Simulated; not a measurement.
# F₄HOTa: a spread of methods and bases

How do the results and run time of F₄HOTa respond when the settings are drawn wide?

Program: an electronic-structure code, Gaussian basis. Level of theory: the settings change from run to run. These are calculated values, not measurements.

### Step 1. The molecule

An earlier PBE0-D4 in a triple-zeta def2 set relaxation fixed the geometry. Ta takes a core potential in def2 sets; no spin-orbit term is included.

7 atoms, charge 0, spin multiplicity 1.

Atoms are counted from 1 here; the program's logs count them from 0.

Bond lengths: O1–Ta2 1.869 Å, O1–H7 0.953 Å, Ta2–F3 1.858 Å, Ta2–F4 1.857 Å, Ta2–F5 1.857 Å, Ta2–F6 1.884 Å. Angles: Ta2–O1–H7 178.9°, O1–Ta2–F3 91.7°, O1–Ta2–F4 92.0°, O1–Ta2–F5 91.9°, O1–Ta2–F6 179.7°, F3–Ta2–F4 120.0°, F3–Ta2–F5 120.0°, F3–Ta2–F6 88.0°, F4–Ta2–F5 119.7°, F4–Ta2–F6 88.2°, F5–Ta2–F6 88.2°.

### Step 2. B2PLYP/def2-TZVPP

This run has charge +1, multiplicity 2, atoms shaken by 0.15 Å, a grid of angular degree 47, relativity set to none.

in.yaml

```yaml
crystal:
  periodic: [false, false, false]
  atoms:
    - {symbol: O, position_ang: [0.168199, -1.257084, -0.898546]}
    - {symbol: Ta, position_ang: [-0.253378, 0.638244, 0.171794]}
    - {symbol: F, position_ang: [1.211754, -0.508457, 1.456660]}
    - {symbol: F, position_ang: [-2.002389, -0.014352, 0.113741]}
    - {symbol: F, position_ang: [0.660686, 1.474640, -1.062692]}
    - {symbol: F, position_ang: [-0.438910, 1.648447, 1.212160]}
    - {symbol: H, position_ang: [0.556769, -1.984256, -1.154006]}
basis:
  gaussian: {orbitals: def2-TZVPP, final_grid: {core_spheres: 20, valence_spheres: 16, degree: 47}}
total_charge: 1
magnetization: {spin_polarized: true, initial_magnetization: 1}
hamiltonian: {xc: {name: B2PLYP}, pseudopotentials: {relativity: none}}
```

Started as:

```
$ dft run in.yaml --threads 4 --pin off --events-out ev --progress --plain --max-ram 10444MiB
```

Output:

```text
Functional definition: B2PLYP
  name "B2PLYP"
  cite "Grimme, J. Chem. Phys. 124, 034108 (2006) doi:10.1063/1.2148954"
  cite "Becke, Phys. Rev. A 38, 3098 (1988) doi:10.1103/PhysRevA.38.3098"
  cite "Lee, Yang & Parr, Phys. Rev. B 37, 785 (1988) doi:10.1103/PhysRevB.37.785"
  parameter a = 0.53
  parameter c = 0.27
  exchange = (1 - a)*b88_x + a*exact_x
  correlation = (1 - c)*lyp_c + c*(mp2_os + mp2_ss)
1479 factors; integrals over basis functions are off by at most 9.1e-4 eV
mean field evaluation 1: about -14441.5613 eV, gradient 7.1e1 eV
mean field evaluation 2: about -14441.6789 eV, gradient 7.1e1 eV
mean field evaluation 4: about -14454.6190 eV, gradient 2.0e1 eV
mean field evaluation 8: about -14455.8913 eV, gradient 7.6e-1 eV
mean field evaluation 16: about -14455.9466 eV, gradient 3.3e-2 eV
mean field evaluation 32: about -14455.9475 eV, gradient 1.4e-6 eV
mean field -14455.94754533 eV, -531.2462736978 hartree, gradient 3.0e-6 eV, S^2 0.755768; 2 other end points of the search recorded, 0 dependent functions left out
5 core orbitals not correlated: weight in the atoms' cores, before any rotation towards them, 1.000 or more for the frozen orbitals, at most 0.000 for the correlated occupied ones
reference -14455.94769173 eV, -531.2462790779 hartree; 24, 23 occupied and 196, 197 virtual orbitals, 1479 factors
second order -51.76793737 eV of doubles, -0.00000000 eV of singles
Total energy: -14469.92503482 eV, -531.7599369623 hartree
```

Wall time 29 s (4 threads of Arm Neoverse V2, shared host); peak memory 0.93 GiB.

⟨S²⟩ 0.756.

### Step 3. BLYP/def2-TZVPP

in.yaml

```yaml
crystal:
  periodic: [false, false, false]
  atoms:
    - {symbol: O, position_ang: [0.140808, -1.243147, -0.839420]}
    - {symbol: Ta, position_ang: [-0.027515, 0.301194, 0.199637]}
    - {symbol: F, position_ang: [1.078179, -0.397439, 1.519001]}
    - {symbol: F, position_ang: [-1.868596, 0.092456, 0.326121]}
    - {symbol: F, position_ang: [0.688496, 1.360991, -1.147086]}
    - {symbol: F, position_ang: [-0.190248, 1.854992, 1.253352]}
    - {symbol: H, position_ang: [0.240076, -2.036948, -1.357304]}
basis:
  gaussian: {orbitals: def2-TZVPP}
hamiltonian: {xc: {name: BLYP}}
```

Same command.

Output:

```text
Functional definition: BLYP
  name "BLYP"
  cite "Becke, Phys. Rev. A 38, 3098 (1988) doi:10.1103/PhysRevA.38.3098"
  cite "Lee, Yang & Parr, Phys. Rev. B 37, 785 (1988) doi:10.1103/PhysRevB.37.785"
  parameter beta = 0.0042
  parameter a = 0.04918
  parameter b = 0.132
  parameter c = 0.2533
  parameter d = 0.349
  exchange = b88_x(beta = beta)
  correlation = lyp_c(a = a, b = b, c = c, d = d)
1171 factors; their error is unknown
mean field evaluation 1: about -14480.3140 eV, gradient 1.1e2 eV
mean field evaluation 2: about -14286.3203 eV, gradient 3.3e2 eV
mean field evaluation 4: about -14494.5828 eV, gradient 3.8e1 eV
mean field evaluation 8: about -14496.8597 eV, gradient 6.0e-1 eV
mean field evaluation 16: about -14496.8511 eV, gradient 1.4e-4 eV
mean field -14496.85111965 eV, -532.7494523286 hartree, gradient 3.2e-5 eV, S^2 0.000000; 0 other end points of the search recorded, 0 dependent functions left out
reference -14496.85147185 eV, -532.7494652715 hartree; 29, 29 occupied and 196, 196 virtual orbitals, 1171 factors
Total energy: -14496.85147185 eV, -532.7494652715 hartree
```

Run time: 1.7 s. Hardware: 4 threads of Arm Neoverse V2, shared host; peak memory 0.27 GiB.

### Step 4. SVWN5/def2-SVPD

This run has charge -1, multiplicity 2, atoms shaken by 0.15 Å.

in.yaml

```yaml
crystal:
  periodic: [false, false, false]
  atoms:
    - {symbol: O, position_ang: [0.213001, -1.389283, -1.067116]}
    - {symbol: Ta, position_ang: [-0.120308, 0.218600, 0.320032]}
    - {symbol: F, position_ang: [1.056821, -0.320099, 1.654114]}
    - {symbol: F, position_ang: [-1.779461, 0.210177, 0.149582]}
    - {symbol: F, position_ang: [0.656214, 1.046104, -1.090823]}
    - {symbol: F, position_ang: [-0.369919, 1.629294, 0.985951]}
    - {symbol: H, position_ang: [0.017031, -1.830829, -1.318844]}
basis:
  gaussian: {orbitals: def2-SVPD}
total_charge: -1
magnetization: {spin_polarized: true, initial_magnetization: 1}
hamiltonian: {xc: {name: SVWN5}}
output: {forces: true}
```

The command is unchanged.

Output (excerpt; [...] marks lines left out):

```text
Functional definition: SVWN5
  name "SVWN5"
  cite "Dirac, Proc. Camb. Phil. Soc. 26, 376 (1930) doi:10.1017/S0305004100016108"
  cite "Slater, Phys. Rev. 81, 385 (1951) doi:10.1103/PhysRev.81.385"
  cite "Vosko, Wilk & Nusair, Can. J. Phys. 58, 1200 (1980) doi:10.1139/p80-159"
[...]
1305 factors; their error is unknown
[...]
mean field -14377.51552238 eV, -528.3639500173 hartree, gradient 1.6e-5 eV, S^2 0.750554; 5 other end points of the search recorded, 0 dependent functions left out
[...]
reference -14377.51556126 eV, -528.3639514463 hartree; 30, 29 occupied and 128, 129 virtual orbitals, 1305 factors
Total energy: -14377.51556126 eV, -528.3639514463 hartree
Atom 0 at     0.213001    -1.389283    -1.067116 Å, force    44.796249   103.040575    59.103386 eV/Å
Atom 1 at    -0.120308     0.218600     0.320032 Å, force    11.491220   -20.459341    -7.143202 eV/Å
Atom 2 at     1.056821    -0.320099     1.654114 Å, force     1.240029    -0.198189     1.266918 eV/Å
Atom 3 at    -1.779461     0.210177     0.149582 Å, force   -11.383502    -0.426457    -1.591228 eV/Å
Atom 4 at     0.656214     1.046104    -1.090823 Å, force     1.802376     1.798730    -3.066622 eV/Å
Atom 5 at    -0.369919     1.629294     0.985951 Å, force    -2.737876    18.170231     9.300269 eV/Å
Atom 6 at     0.017031    -1.830829    -1.318844 Å, force   -45.208496  -101.925550   -57.869522 eV/Å
Dipole moment:    -0.056246     0.617083    -0.038692 e Å
```

Wall time 2.5 s (4 threads of Arm Neoverse V2, shared host); peak memory 0.31 GiB.

Largest force 126.954 eV/Å, ⟨S²⟩ 0.751.

### Step 5. B97M-V/def2-SVP

This run has relativity set to scalar, high accuracy.

in.yaml

```yaml
crystal:
  periodic: [false, false, false]
  atoms:
    - {symbol: O, position_ang: [0.140808, -1.243147, -0.839420]}
    - {symbol: Ta, position_ang: [-0.027515, 0.301194, 0.199637]}
    - {symbol: F, position_ang: [1.078179, -0.397439, 1.519001]}
    - {symbol: F, position_ang: [-1.868596, 0.092456, 0.326121]}
    - {symbol: F, position_ang: [0.688496, 1.360991, -1.147086]}
    - {symbol: F, position_ang: [-0.190248, 1.854992, 1.253352]}
    - {symbol: H, position_ang: [0.240076, -2.036948, -1.357304]}
basis:
  gaussian: {orbitals: def2-SVP}
hamiltonian: {xc: {name: B97M-V}, pseudopotentials: {relativity: scalar}}
accuracy: high
```

Same command.

Output (excerpt; [...] marks lines left out):

```text
Functional definition: B97M-V
  name "B97M-V"
  cite "Mardirossian & Head-Gordon, J. Chem. Phys. 142, 074111 (2015) doi:10.1063/1.4907719"
  cite "Becke, J. Chem. Phys. 107, 8554 (1997) doi:10.1063/1.475007"
  cite "Vydrov & Van Voorhis, J. Chem. Phys. 133, 244103 (2010) doi:10.1063/1.3521275"
  # Of w^i u^j: cxij and so on, Table III.
[...]
  gx(w, u) = cx00 + cx01*u + cx02*u^2 + (cx10 + cx11*u)*w
  gss(w, u) = css00 + css02*u^2 + css10*w + (css32*w^3 + css42*w^4)*u^2
  gos(w, u) = cos00 + cos01*u + cos03*u^3 + cos10*w + cos32*w^3*u^2
[...]
      + integral(e_c_pw_mod_opposite_spin*gos(b97_w_opposite, b97_u_opposite)) + vv10(b, c)
2285 factors; integrals over basis functions are off by at most 9.3e-9 eV
[...]
mean field -14486.64910209 eV, -532.3745350984 hartree, gradient 5.0e-8 eV, S^2 0.000000; 0 other end points of the search recorded, 0 dependent functions left out
reference -14486.64911051 eV, -532.3745354078 hartree; 29, 29 occupied and 78, 78 virtual orbitals, 2285 factors
Total energy: -14486.64911051 eV, -532.3745354078 hartree
Relativity: scalar
```

Run time: 32 s. Hardware: 4 threads of Arm Neoverse V2, shared host; peak memory 0.72 GiB.

### Step 6. wB97M-V/def2-mTZVPP

This run has charge +1, multiplicity 2, coordinates scaled by 1.05.

in.yaml

```yaml
crystal:
  periodic: [false, false, false]
  atoms:
    - {symbol: O, position_ang: [0.147848, -1.305305, -0.881391]}
    - {symbol: Ta, position_ang: [-0.028890, 0.316254, 0.209619]}
    - {symbol: F, position_ang: [1.132087, -0.417311, 1.594951]}
    - {symbol: F, position_ang: [-1.962026, 0.097079, 0.342427]}
    - {symbol: F, position_ang: [0.722920, 1.429041, -1.204441]}
    - {symbol: F, position_ang: [-0.199760, 1.947742, 1.316020]}
    - {symbol: H, position_ang: [0.252080, -2.138795, -1.425169]}
basis:
  gaussian: {orbitals: def2-mTZVPP}
total_charge: 1
magnetization: {spin_polarized: true, initial_magnetization: 1}
hamiltonian: {xc: {name: wB97M-V}}
output: {forces: true}
```

Launched as before.

Output (excerpt; [...] marks lines left out):

```text
Functional definition: wB97M-V
  name "wB97M-V"
  cite "Mardirossian & Head-Gordon, J. Chem. Phys. 144, 214110 (2016) doi:10.1063/1.4952647"
  cite "Becke, J. Chem. Phys. 107, 8554 (1997) doi:10.1063/1.475007"
  cite "Vydrov & Van Voorhis, J. Chem. Phys. 133, 244103 (2010) doi:10.1063/1.3521275"
  # Of w^i u^j: cxij and so on, Table III.
[...]
  gx(w, u) = 1 - cx + cx01*u + cx10*w
  gss(w, u) = css00 + css04*u^4 + css10*w + css20*w^2 + css43*w^4*u^3
  gos(w, u) = cos00 + cos10*w + (cos20 + cos21*u)*w^2 + (cos60 + cos61*u)*w^6
[...]
      + integral(e_c_pw_mod_opposite_spin*gos(b97_w_opposite, b97_u_opposite)) + vv10(b, c)
1176 factors; their error is unknown
370 factors; integrals over basis functions are off by at most 9.6e-6 eV
[...]
mean field -14477.73326485 eV, -532.0468841231 hartree, gradient 4.7e-9 eV, S^2 0.756024; 2 other end points of the search recorded, 0 dependent functions left out
[...]
reference -14477.73330182 eV, -532.0468854817 hartree; 29, 28 occupied and 132, 133 virtual orbitals, 1176 factors
Total energy: -14477.73330182 eV, -532.0468854817 hartree
Atom 0 at     0.147848    -1.305305    -0.881391 Å, force     0.567613    -3.364380    -2.014313 eV/Å
Atom 1 at    -0.028890     0.316254     0.209619 Å, force    -1.120968     8.306973     5.325265 eV/Å
Atom 2 at     1.132087    -0.417311     1.594951 Å, force    -1.883562     0.480668    -2.818032 eV/Å
Atom 3 at    -1.962026     0.097079     0.342427 Å, force     3.485602    -0.065715    -0.629978 eV/Å
Atom 4 at     0.722920     1.429041    -1.204441 Å, force    -1.349132    -2.488196     2.092327 eV/Å
Atom 5 at    -0.199760     1.947742     1.316020 Å, force     0.352031    -3.283028    -2.217683 eV/Å
Atom 6 at     0.252080    -2.138795    -1.425169 Å, force    -0.051584     0.413679     0.262414 eV/Å
Dipole moment:     0.191038    -1.469719    -0.952151 e Å
```

It took 2.4 min on 4 threads of Arm Neoverse V2, shared host; peak memory 1.1 GiB.

Largest force 9.931 eV/Å, ⟨S²⟩ 0.756.

### Step 7. CAM-B3LYP/def2-mTZVPP

Options: atoms shaken by 0.03 Å, finite nuclei, D4 dispersion.

in.yaml

```yaml
crystal:
  periodic: [false, false, false]
  atoms:
    - {symbol: O, position_ang: [0.151733, -1.243299, -0.901559]}
    - {symbol: Ta, position_ang: [-0.035801, 0.272398, 0.197972]}
    - {symbol: F, position_ang: [1.085162, -0.396821, 1.524878]}
    - {symbol: F, position_ang: [-1.842074, 0.028501, 0.331464]}
    - {symbol: F, position_ang: [0.691918, 1.362031, -1.126804]}
    - {symbol: F, position_ang: [-0.186062, 1.884891, 1.270199]}
    - {symbol: H, position_ang: [0.205607, -1.948441, -1.356783]}
basis:
  gaussian: {orbitals: def2-mTZVPP, nuclear_model: gaussian}
hamiltonian: {xc: {name: CAM-B3LYP}, dispersion: d4}
```

The command is unchanged.

Output (excerpt; [...] marks lines left out):

```text
Functional definition: CAM-B3LYP
  name "CAM-B3LYP"
  cite "Yanai, Tew & Handy, Chem. Phys. Lett. 393, 51 (2004) doi:10.1016/j.cplett.2004.06.011"
  cite "Iikura, Tsuneda, Yanai & Hirao, J. Chem. Phys. 115, 3540 (2001) doi:10.1063/1.1383587"
  cite "Becke, Phys. Rev. A 38, 3098 (1988) doi:10.1103/PhysRevA.38.3098"
  cite "Lee, Yang & Parr, Phys. Rev. B 37, 785 (1988) doi:10.1103/PhysRevB.37.785"
  cite "Vosko, Wilk & Nusair, Can. J. Phys. 58, 1200 (1980) doi:10.1139/p80-159"
[...]
  # Exact exchange under (alpha + beta erf(omega r))/r, Becke's under what is left of 1/r.
[...]
1181 factors; their error is unknown
377 factors; integrals over basis functions are off by at most 1.2e-5 eV
[...]
mean field -14492.09637260 eV, -532.5747185973 hartree, gradient 8.6e-5 eV, S^2 0.000000; 0 other end points of the search recorded, 0 dependent functions left out
reference -14492.09647428 eV, -532.5747223342 hartree; 29, 29 occupied and 132, 132 virtual orbitals, 1181 factors
Total energy: -14492.19831549 eV, -532.5784649294 hartree
```

Run time: 1.8 s. Hardware: 4 threads of Arm Neoverse V2, shared host; peak memory 0.36 GiB.

### Step 8. B3LYP/def2-TZVP

Options: high accuracy.

in.yaml

```yaml
crystal:
  periodic: [false, false, false]
  atoms:
    - {symbol: O, position_ang: [0.140808, -1.243147, -0.839420]}
    - {symbol: Ta, position_ang: [-0.027515, 0.301194, 0.199637]}
    - {symbol: F, position_ang: [1.078179, -0.397439, 1.519001]}
    - {symbol: F, position_ang: [-1.868596, 0.092456, 0.326121]}
    - {symbol: F, position_ang: [0.688496, 1.360991, -1.147086]}
    - {symbol: F, position_ang: [-0.190248, 1.854992, 1.253352]}
    - {symbol: H, position_ang: [0.240076, -2.036948, -1.357304]}
basis:
  gaussian: {orbitals: def2-TZVP}
hamiltonian: {xc: {name: B3LYP}}
accuracy: high
```

The command is unchanged.

Output (excerpt; [...] marks lines left out):

```text
Functional definition: B3LYP
  name "B3LYP"
  cite "Stephens, Devlin, Chabalowski & Frisch, J. Phys. Chem. 98, 11623 (1994) doi:10.1021/j100096a001"
  cite "Becke, Phys. Rev. A 38, 3098 (1988) doi:10.1103/PhysRevA.38.3098"
  cite "Lee, Yang & Parr, Phys. Rev. B 37, 785 (1988) doi:10.1103/PhysRevB.37.785"
  cite "Vosko, Wilk & Nusair, Can. J. Phys. 58, 1200 (1980) doi:10.1139/p80-159"
[...]
3440 factors; integrals over basis functions are off by at most 7.4e-7 eV
[...]
mean field -14498.18819810 eV, -532.7985890553 hartree, gradient 1.9e-8 eV, S^2 0.000000; 0 other end points of the search recorded, 0 dependent functions left out
reference -14498.18824307 eV, -532.7985907079 hartree; 29, 29 occupied and 172, 172 virtual orbitals, 3440 factors
Total energy: -14498.18824307 eV, -532.7985907079 hartree
```

Wall time 8 s (4 threads of Arm Neoverse V2, shared host); peak memory 1.1 GiB.

### Step 9. B97M-V/def2-mTZVP

Edit in.yaml of step 8 so:

```diff
@@ -11,4 +11,4 @@
 basis:
-  gaussian: {orbitals: def2-TZVP}
-hamiltonian: {xc: {name: B3LYP}}
-accuracy: high
+  gaussian: {orbitals: def2-mTZVP}
+hamiltonian: {xc: {name: B97M-V}}
+output: {forces: true}
```

The command is unchanged.

Output (excerpt; [...] marks lines left out):

```text
Functional definition: B97M-V
  name "B97M-V"
  cite "Mardirossian & Head-Gordon, J. Chem. Phys. 142, 074111 (2015) doi:10.1063/1.4907719"
  cite "Becke, J. Chem. Phys. 107, 8554 (1997) doi:10.1063/1.475007"
  cite "Vydrov & Van Voorhis, J. Chem. Phys. 133, 244103 (2010) doi:10.1063/1.3521275"
  # Of w^i u^j: cxij and so on, Table III.
[...]
  gx(w, u) = cx00 + cx01*u + cx02*u^2 + (cx10 + cx11*u)*w
  gss(w, u) = css00 + css02*u^2 + css10*w + (css32*w^3 + css42*w^4)*u^2
  gos(w, u) = cos00 + cos01*u + cos03*u^3 + cos10*w + cos32*w^3*u^2
[...]
      + integral(e_c_pw_mod_opposite_spin*gos(b97_w_opposite, b97_u_opposite)) + vv10(b, c)
1105 factors; their error is unknown
[...]
mean field -14492.00956373 eV, -532.5715284300 hartree, gradient 5.0e-5 eV, S^2 0.000000; 0 other end points of the search recorded, 0 dependent functions left out
[...]
reference -14492.00961946 eV, -532.5715304784 hartree; 29, 29 occupied and 110, 110 virtual orbitals, 1105 factors
Total energy: -14492.00961946 eV, -532.5715304784 hartree
Atom 0 at     0.140808    -1.243147    -0.839420 Å, force     0.023983    -0.263722    -0.183413 eV/Å
Atom 1 at    -0.027515     0.301194     0.199637 Å, force    -0.000956     0.008303     0.005449 eV/Å
Atom 2 at     1.078179    -0.397439     1.519001 Å, force     0.185798    -0.109976     0.227681 eV/Å
Atom 3 at    -1.868596     0.092456     0.326121 Å, force    -0.312312    -0.028387     0.027135 eV/Å
Atom 4 at     0.688496     1.360991    -1.147086 Å, force     0.121281     0.186634    -0.222339 eV/Å
Atom 5 at    -0.190248     1.854992     1.253352 Å, force    -0.034707     0.329819     0.223487 eV/Å
Atom 6 at     0.240076    -2.036948    -1.357304 Å, force     0.016913    -0.122672    -0.078000 eV/Å
Dipole moment:     0.066700    -0.591854    -0.395394 e Å
```

Run time: 6.5 s. Hardware: 4 threads of Arm Neoverse V2, shared host; peak memory 0.28 GiB.

Largest force 0.400 eV/Å, dipole 3.43 D.

### Step 10. All runs side by side

```
                level  charge  multiplicity  geometry  functions  energy (eV)     time
    B2PLYP/def2-TZVPP       1             2    shaken        225   -14469.925     29 s
      BLYP/def2-TZVPP       0             1   relaxed        225   -14496.851    1.7 s
      SVWN5/def2-SVPD      -1             2    shaken        158   -14377.516    2.5 s
      B97M-V/def2-SVP       0             1   relaxed        107   -14486.649     32 s
  wB97M-V/def2-mTZVPP       1             2    scaled        161   -14477.733  2.4 min
CAM-B3LYP/def2-mTZVPP       0             1    shaken        161   -14492.198    1.8 s
      B3LYP/def2-TZVP       0             1   relaxed        201   -14498.188      8 s
    B97M-V/def2-mTZVP       0             1   relaxed        139   -14492.010    6.5 s
```

### Step 11. Outcome

| quantity | value |
| --- | --- |
| runs | 8 |
| quickest | BLYP/def2-TZVPP, 1.7 s |
| slowest | wB97M-V/def2-mTZVPP, 2.4 min |
| spread of total energies, same state and geometry | 11.5 eV |

Run time spans a factor of 85, from BLYP/def2-TZVPP to wB97M-V/def2-mTZVPP. The jobs differ in tasks and options as well as level. At the PBE0-D4/def2-TZVP geometry and in the same state, runs without warnings or point charges leave forces up to 0.40 eV/Å (B97M-V/def2-mTZVP).
